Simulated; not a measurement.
# TiCl₂ (triplet): geometry optimisation

Where does this start of TiCl₂ (triplet) end when it is relaxed?

Program: an electronic-structure code, Gaussian basis. Level of theory: UKS PBE0/def2-TZVP. These are calculated values, not measurements.

### Step 1. Where the work starts

3 atoms, charge 0, spin multiplicity 3.

Atoms are counted from 1 here; the program's logs count them from 0.

Bond lengths: Ti1–Cl2 2.113 Å, Ti1–Cl3 2.113 Å. Angles: Cl2–Ti1–Cl3 133.3°.

Geometry (Å):

```xyz
3
Cl2Ti
Ti    0.0128    0.0005   -0.4995
Cl   -0.0199    1.9400    0.3389
Cl    0.0026   -1.9407    0.3355
```

The start was built by rule and, where that kept it together, relaxed with GFN2-xTB. Sticks and bond lists go by distance. 

### Step 2. Relaxation

in.yaml

```yaml
crystal:
  periodic: [false, false, false]
  atoms:
    - {symbol: Ti, position_ang: [0.012780, 0.000518, -0.499520]}
    - {symbol: Cl, position_ang: [-0.019899, 1.939966, 0.338937]}
    - {symbol: Cl, position_ang: [0.002643, -1.940665, 0.335492]}
basis:
  gaussian: {orbitals: def2-TZVP}
magnetization: {spin_polarized: true, initial_magnetization: 2}
hamiltonian: {xc: pbe0}
relax: {f_tol: 0.004, max_steps: 80}
```

Run with:

```console
$ dft run in.yaml --threads 1 --pin off --events-out ev --progress --plain --max-ram 2176MiB
```

The log of the run:

```text
Functional definition: PBE0
  name "PBE0"
  cite "Adamo & Barone, J. Chem. Phys. 110, 6158 (1999) doi:10.1063/1.478522"
  cite "Perdew, Burke & Ernzerhof, Phys. Rev. Lett. 77, 3865 (1996) doi:10.1103/PhysRevLett.77.3865"
  parent pbe
  parameter a = 0.25
  parameter kappa = 0.804
  parameter beta = 0.06672455060314922
  exchange = (1 - a)*pbe_x(kappa = kappa, mu = beta*pi^2/3) + a*exact_x
  correlation = pbe_c(beta = beta)
1002 factors; their error is unknown
mean field evaluation 1: about -48148.0729 eV, gradient 2.1e1 eV
mean field evaluation 2: about -48146.1131 eV, gradient 3.0e1 eV
mean field evaluation 4: about -48149.9265 eV, gradient 9.7e-1 eV
mean field evaluation 8: about -48149.9366 eV, gradient 6.8e-2 eV
mean field evaluation 16: about -48150.1384 eV, gradient 2.2e-3 eV
mean field evaluation 32: about -48150.1277 eV, gradient 3.0e-2 eV
mean field -48150.13843034 eV, -1769.4849499789 hartree, gradient 2.5e-8 eV, S^2 2.007722; 4 other end points of the search recorded, 0 dependent functions left out
the calculation of the forces begins
reference -48150.13846828 eV, -1769.4849513734 hartree; 29, 27 occupied and 90, 92 virtual orbitals, 1002 factors
relax step   1: F+E_penalty+E_count = -48150.13843034 eV  Δ(F+E_penalty+E_count) = +0.000e0 eV  max|allowed force component| = 1.903e0 eV/Å  Δτ_max = 0.0000 Å  (158 SCF iters, accepted)
these checks for a lower state are left out or cut short: starts, cluster_reference, orbital_swaps, neighbouring_geometries, increment
1002 factors; their error is unknown
mean field -48150.35919333 eV, -1769.4930628694 hartree, gradient 8.5e-6 eV, S^2 2.008297; 0 other end points of the search recorded, 0 dependent functions left out
the calculation of the forces begins
reference -48150.35922977 eV, -1769.4930642082 hartree; 29, 27 occupied and 90, 92 virtual orbitals, 1002 factors
relax step   2: F+E_penalty+E_count = -48150.35919333 eV  Δ(F+E_penalty+E_count) = -2.208e-1 eV  max|allowed force component| = 1.619e-1 eV/Å  Δτ_max = 0.1159 Å  (61 SCF iters, accepted)
these checks for a lower state are left out or cut short: starts, cluster_reference, orbital_swaps, neighbouring_geometries, increment
1002 factors; their error is unknown
mean field evaluation 64: about -48150.3802 eV, gradient 3.9e-5 eV
mean field -48150.38015216 eV, -1769.4938330918 hartree, gradient 4.1e-6 eV, S^2 2.008437; 0 other end points of the search recorded, 0 dependent functions left out
the calculation of the forces begins
reference -48150.38018824 eV, -1769.4938344180 hartree; 29, 27 occupied and 90, 92 virtual orbitals, 1002 factors
relax step   3: F+E_penalty+E_count = -48150.38015216 eV  Δ(F+E_penalty+E_count) = -2.096e-2 eV  max|allowed force component| = 1.762e-1 eV/Å  Δτ_max = 0.0728 Å  (61 SCF iters, accepted)
these checks for a lower state are left out or cut short: starts, cluster_reference, orbital_swaps, neighbouring_geometries, increment
1002 factors; their error is unknown
mean field -48150.39655289 eV, -1769.4944358078 hartree, gradient 3.7e-6 eV, S^2 2.008606; 0 other end points of the search recorded, 0 dependent functions left out
the calculation of the forces begins
reference -48150.39658858 eV, -1769.4944371191 hartree; 29, 27 occupied and 90, 92 virtual orbitals, 1002 factors
relax step   4: F+E_penalty+E_count = -48150.39655289 eV  Δ(F+E_penalty+E_count) = -1.640e-2 eV  max|allowed force component| = 1.626e-1 eV/Å  Δτ_max = 0.1336 Å  (64 SCF iters, accepted)
these checks for a lower state are left out or cut short: starts, cluster_reference, orbital_swaps, neighbouring_geometries, increment
1002 factors; their error is unknown
mean field evaluation 96: about -48150.4044 eV, gradient 8.4e-6 eV
mean field -48150.40435849 eV, -1769.4947226581 hartree, gradient 8.4e-6 eV, S^2 2.008654; 0 other end points of the search recorded, 0 dependent functions left out
the calculation of the forces begins
reference -48150.40439415 eV, -1769.4947239686 hartree; 29, 27 occupied and 90, 92 virtual orbitals, 1002 factors
relax step   5: F+E_penalty+E_count = -48150.40435849 eV  Δ(F+E_penalty+E_count) = -7.806e-3 eV  max|allowed force component| = 6.104e-2 eV/Å  Δτ_max = 0.1288 Å  (64 SCF iters, accepted)
these checks for a lower state are left out or cut short: starts, cluster_reference, orbital_swaps, neighbouring_geometries, increment
1002 factors; their error is unknown
mean field -48150.40574517 eV, -1769.4947736178 hartree, gradient 6.6e-11 eV, S^2 2.008732; 0 other end points of the search recorded, 0 dependent functions left out
the calculation of the forces begins
reference -48150.40578058 eV, -1769.4947749192 hartree; 29, 27 occupied and 90, 92 virtual orbitals, 1002 factors
relax step   6: F+E_penalty+E_count = -48150.40574517 eV  Δ(F+E_penalty+E_count) = -1.387e-3 eV  max|allowed force component| = 1.313e-2 eV/Å  Δτ_max = 0.0731 Å  (137 SCF iters, accepted)
these checks for a lower state are left out or cut short: starts, cluster_reference, orbital_swaps, neighbouring_geometries, increment
1002 factors; their error is unknown
mean field -48150.40599876 eV, -1769.4947829370 hartree, gradient 7.6e-6 eV, S^2 2.008763; 0 other end points of the search recorded, 0 dependent functions left out
the calculation of the forces begins
reference -48150.40603405 eV, -1769.4947842339 hartree; 29, 27 occupied and 90, 92 virtual orbitals, 1002 factors
relax step   7: F+E_penalty+E_count = -48150.40599876 eV  Δ(F+E_penalty+E_count) = -2.536e-4 eV  max|allowed force component| = 3.498e-2 eV/Å  Δτ_max = 0.0459 Å  (61 SCF iters, accepted)
these checks for a lower state are left out or cut short: starts, cluster_reference, orbital_swaps, neighbouring_geometries, increment
1002 factors; their error is unknown
mean field evaluation 128: about -48150.4061 eV, gradient 1.7e-5 eV
mean field -48150.40614467 eV, -1769.4947882991 hartree, gradient 5.2e-7 eV, S^2 2.008767; 0 other end points of the search recorded, 0 dependent functions left out
the calculation of the forces begins
reference -48150.40617993 eV, -1769.4947895950 hartree; 29, 27 occupied and 90, 92 virtual orbitals, 1002 factors
relax step   8: F+E_penalty+E_count = -48150.40614467 eV  Δ(F+E_penalty+E_count) = -1.459e-4 eV  max|allowed force component| = 2.196e-2 eV/Å  Δτ_max = 0.0211 Å  (168 SCF iters, accepted)
these checks for a lower state are left out or cut short: starts, cluster_reference, orbital_swaps, neighbouring_geometries, increment
1002 factors; their error is unknown
mean field evaluation 160: about -48150.4063 eV, gradient 4.5e-7 eV
mean field -48150.40625227 eV, -1769.4947922534 hartree, gradient 2.8e-6 eV, S^2 2.008770; 0 other end points of the search recorded, 0 dependent functions left out
the calculation of the forces begins
reference -48150.40628752 eV, -1769.4947935486 hartree; 29, 27 occupied and 90, 92 virtual orbitals, 1002 factors
relax step   9: F+E_penalty+E_count = -48150.40625227 eV  Δ(F+E_penalty+E_count) = -1.076e-4 eV  max|allowed force component| = 6.304e-3 eV/Å  Δτ_max = 0.0271 Å  (171 SCF iters, accepted)
these checks for a lower state are left out or cut short: starts, cluster_reference, orbital_swaps, neighbouring_geometries, increment
1002 factors; their error is unknown
mean field evaluation 192: about -48150.4063 eV, gradient 1.3e-6 eV
mean field -48150.40628466 eV, -1769.4947934438 hartree, gradient 2.8e-6 eV, S^2 2.008772; 0 other end points of the search recorded, 0 dependent functions left out
the calculation of the forces begins
reference -48150.40631990 eV, -1769.4947947387 hartree; 29, 27 occupied and 90, 92 virtual orbitals, 1002 factors
relax step  10: F+E_penalty+E_count = -48150.40628466 eV  Δ(F+E_penalty+E_count) = -3.239e-5 eV  max|allowed force component| = 3.463e-3 eV/Å  Δτ_max = 0.0210 Å  (162 SCF iters, accepted)
these checks for a lower state are left out or cut short: starts, cluster_reference, orbital_swaps, neighbouring_geometries, increment
1002 factors; their error is unknown
mean field evaluation 224: about -48150.4059 eV, gradient 2.9e-1 eV
mean field -48150.40629612 eV, -1769.4947938647 hartree, gradient 3.1e-7 eV, S^2 2.008774; 0 other end points of the search recorded, 0 dependent functions left out
the calculation of the forces begins
reference -48150.40633135 eV, -1769.4947951594 hartree; 29, 27 occupied and 90, 92 virtual orbitals, 1002 factors
relax step  11: F+E_penalty+E_count = -48150.40629612 eV  Δ(F+E_penalty+E_count) = -1.145e-5 eV  max|allowed force component| = 2.151e-3 eV/Å  Δτ_max = 0.0166 Å  (214 SCF iters, accepted)
these checks for a lower state are left out or cut short: starts, cluster_reference, orbital_swaps, neighbouring_geometries, increment
1002 factors; their error is unknown
mean field evaluation 256: about -48150.4059 eV, gradient 2.9e-1 eV
mean field -48150.40629851 eV, -1769.4947939526 hartree, gradient 5.6e-6 eV, S^2 2.008773; 0 other end points of the search recorded, 0 dependent functions left out
the calculation of the forces begins
reference -48150.40633374 eV, -1769.4947952473 hartree; 29, 27 occupied and 90, 92 virtual orbitals, 1002 factors
relax step  12: F+E_penalty+E_count = -48150.40629851 eV  Δ(F+E_penalty+E_count) = -2.393e-6 eV  max|allowed force component| = 6.358e-5 eV/Å  Δτ_max = 0.0091 Å  (164 SCF iters, accepted)
1002 factors; their error is unknown
mean field evaluation 288: about -48150.4063 eV, gradient 7.3e-4 eV
mean field evaluation 320: about -48150.4063 eV, gradient 4.9e-4 eV
mean field evaluation 352: about -48150.4063 eV, gradient 1.9e-4 eV
mean field evaluation 384: about -48150.3185 eV, gradient 6.9e-1 eV
mean field -48150.40630036 eV, -1769.4947940206 hartree, gradient 1.2e-10 eV, S^2 2.008773; 10 other end points of the search recorded, 0 dependent functions left out
the calculation of the forces begins
reference -48150.40633560 eV, -1769.4947953156 hartree; 29, 27 occupied and 90, 92 virtual orbitals, 1002 factors
Total energy: -48150.40633560 eV, -1769.4947953156 hartree
Atom 0 at    -0.001420    -0.000057     0.055491 Å, force    -0.000002    -0.000000     0.000060 eV/Å
Atom 1 at    -0.014519     2.236364     0.061694 Å, force     0.000001    -0.000069    -0.000030 eV/Å
Atom 2 at     0.011463    -2.236487     0.057724 Å, force     0.000000     0.000069    -0.000030 eV/Å
Dipole moment:     0.000075     0.000003    -0.002935 e Å
```

It took 6.3 min on 1 thread of Intel Xeon 6975P-C, shared host; peak memory 0.52 GiB.

Step by step:

| step | energy from step 1 (eV) | largest force component (eV/Å) |
| --- | --- | --- |
| 1 | 0.0000 | 1.9027 |
| 2 | -0.2208 | 0.1619 |
| 3 | -0.2417 | 0.1762 |
| 4 | -0.2581 | 0.1626 |
| 5 | -0.2659 | 0.0610 |
| 6 | -0.2673 | 0.0131 |
| 7 | -0.2676 | 0.0350 |
| 8 | -0.2677 | 0.0220 |
| 9 | -0.2678 | 0.0063 |
| 10 | -0.2679 | 0.0035 |
| 11 | -0.2679 | 0.0022 |
| 12 | -0.2679 | 0.0001 |

The force was under the threshold of 0.004 eV/Å already at step 10, but the program went on to step 12.

Bonds that changed most:

| bond | before (Å) | after (Å) | change (Å) |
| --- | --- | --- | --- |
| Ti1–Cl2 | 2.113 | 2.236 | +0.123 |
| Ti1–Cl3 | 2.113 | 2.236 | +0.123 |

Mulliken charges at the end point, from the report:

| atom | value (e) |
| --- | --- |
| Ti1 | 0.83 |
| Cl2 | -0.41 |
| Cl3 | -0.41 |

At the end: Bond lengths: Ti1–Cl2 2.236 Å, Ti1–Cl3 2.236 Å. Angles: Cl2–Ti1–Cl3 179.8°.

### Step 3. Results

```
                  quantity           value
                     steps              12
             energy gained        0.268 eV
shift from the start (rms)         0.461 Å
              total energy  -48150.4063 eV
             dipole moment          0.01 D
                      ⟨S²⟩           2.009
```

What this shows: No vibrations were run, so this is a stationary point, not a proven minimum, and this spin need not be the ground state's.
